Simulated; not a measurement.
**MgAl2Si2: relaxation of cell and atoms with r2SCAN**

Crystal: MgAl2Si2.

```
CELL_PARAMETERS angstrom
4.08338 0.00000 0.00000
-2.04169 3.53631 0.00000
0.00000 0.00000 6.67946
ATOMIC_POSITIONS crystal
Si 0.66667 0.33333 0.75633
Si 0.33333 0.66667 0.24366
Al 0.66667 0.33333 0.36530
Al 0.33333 0.66667 0.63470
Mg 0.00000 0.00000 0.00000
```

The cell comes from a database or a generator and needn't be the stable form of this composition.

```
Program             : unnamed code
Task                : relaxation of cell and atoms
Functional          : r2SCAN
Potentials or basis : built-in PAW
Cutoff              : 500 eV (not typed: the program's choice for these potentials)
k mesh              : 8 × 8 × 4
Occupations         : fermi-dirac, width 0.05 eV
Spin                : no spin polarisation
```

| Item | Value |
| --- | --- |
| Relaxed volume | 19.05 Å³/atom |
| Relaxed cell | a = 4.065 Å, b = 4.065 Å, c = 6.655 Å, α = 90.00°, β = 90.00°, γ = 120.00° |
| Space group after relaxing (to 0.05 Å) | P-3m1 (No. 164) |
| Energy gained by relaxing | 1.2 meV/atom |
| Ionic steps | 4 |
| Pressure after relaxing | 0.0 GPa |
| Largest force after relaxing | 0.004 eV/Å |
| Band gap on the k mesh | none (metal or under the smearing width) |

Forces in eV/Å, atoms in the order of the input:
```
Si   0.000  0.000 -0.003
Si   0.000  0.000  0.003
Al   0.000  0.000 -0.004
Al   0.000  0.000  0.004
Mg   0.000  0.000  0.000
```

The path:
| step | energy change (eV) | largest force (eV/Å) | volume (Å³) |
| --- | --- | --- | --- |
| 1 | 0.0000 | 0.1468 | 96.45 |
| 2 | -0.0059 | 0.0111 | 95.28 |
| 3 | -0.0060 | 0.0036 | 95.24 |
| 4 | -0.0059 | 0.0036 | 95.24 |

Final structure:
```
CELL_PARAMETERS angstrom
4.06507 0.00000 0.00000
-2.03253 3.52045 0.00000
0.00000 0.00000 6.65482
ATOMIC_POSITIONS crystal
Si 0.66667 0.33333 0.75494
Si 0.33333 0.66667 0.24506
Al 0.66667 0.33333 0.36626
Al 0.33333 0.66667 0.63374
Mg 0.00000 0.00000 0.00000
```

Levels at points of the mesh, in eV from the Fermi level:
```tsv
k point	band 8	band 9	band 10	band 11	band 12	band 13	band 14	band 15	band 16	band 17
(0.00, 0.00, 0.00)	-1.50	-1.50	0.04	0.10	0.10	1.43	2.33	2.33	2.89	3.61
(0.00, 0.00, -0.50)	-3.13	-1.26	-1.26	-0.31	-0.31	1.35	2.54	2.61	2.61	2.73
(0.00, -0.50, 0.00)	-5.22	-4.23	-3.08	-3.07	-1.10	-0.14	2.13	2.49	2.53	4.91
(0.00, -0.50, -0.50)	-6.28	-2.77	-2.12	-1.84	-1.76	0.54	0.64	0.88	1.57	4.60
```

It took 18 s on 2 threads of Intel(R) Xeon(R) Platinum 8259CL CPU @ 2.50GHz (Skylake/Cascade Lake), on a shared host, peak memory 0.67 GiB.

Caveat: the plane-wave basis is chosen anew once the cell has moved, so the energies of steps on either side of that aren't comparable; the PAW data sets come from PBE, with cores solved anew for the run's functional, which leaves a small shift of forces and pressure.
